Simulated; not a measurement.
# A bilayer of two SnO sheets: a line through an energy map, part 4 of 4

One line of a two-coordinate grid on a bilayer of two SnO sheets (8 atoms in the cell): slide of the upper layer along the diagonal of the surface cell, from Sn5 above Sn4 is varied, at distance between the facing planes of atoms = 4.70 Å.

DFT PBE+D3(BJ), scalar-relativistic, plane waves, PAW. Earlier steps stand in the parts before.

**10. The line in numbers**

The summary covers parts 1 to 4.

```
slide of the upper layer along the diagonal of the surface cell, from Sn5 above Sn4 (Å)  step  energy (mJ/m²)  slope (mJ/m² per Å)  band gap on the k-mesh (eV)  binding energy against the separate layers (meV/Å²)
                                                                                   0.00     3            −111                  0.0                        2.669                                                −6.93
                                                                                   0.68     4            −116                −13.6                        2.674                                                −7.24
                                                                                   1.35     6            −127                −15.4                        2.686                                                −7.90
                                                                                   2.03     7            −135                 −8.2                        2.697                                                −8.41
                                                                                   2.70     9            −137                  0.0                        2.702                                                −8.58
                                                                                   3.38     –            −135                  8.2                        2.697                                                −8.41
                                                                                   4.05     –            −127                 15.4                        2.686                                                −7.90
                                                                                   4.73     –            −116                 13.6                        2.674                                                −7.24
```

Energies count from the two layers apart. Rows without a step come from runs not printed here or follow by symmetry. Slopes come from the forces (and the stress, where the cell changes), not from differences of energies.

| run | outcome |
| --- | --- |
| step 5, run with lower_state_search light, dr2_threshold 1.0e-05 (against step 4) | 0.0 meV/atom |
| step 8, run with chi_scale 0.1 (against step 7) | 0.0 meV/atom |

The lowest point of the line is at 2.70 Å, −137 mJ/m² from the zero. A fit to energies and slopes at the lowest point and its two neighbours puts the minimum at 2.702 Å, with a curvature of about 12 mJ/m² per Å². The highest point computed, at 0.00 Å, lies 26 mJ/m² above the lowest. This is one cut through a surface in two coordinates; the map's lowest point lies off it.

These are semilocal Kohn-Sham gaps, which aren't the measured quantity. Such gaps usually fall short of the measured ones.

Time and hardware: 9 timed runs behind this (inputs of 8 atoms) took 4.2 s to 3 min of wall time each (median 6.9 s), on 2 threads of Intel Xeon 6975P-C (Granite Rapids). Among them: PBE+D3(BJ) single point (5 runs), 4.2 to 6.9 s each; PBE+D3(BJ) cell relaxation, 20 s. Launch command: `dft run input.yaml --threads 2 --pin off --max-ram 6144MiB --backend cpu --events-out ev --progress --plain --runs-dir out`. Each time covers all that its run computed. The hosts were shared, so the times are rough. The program was a development build.
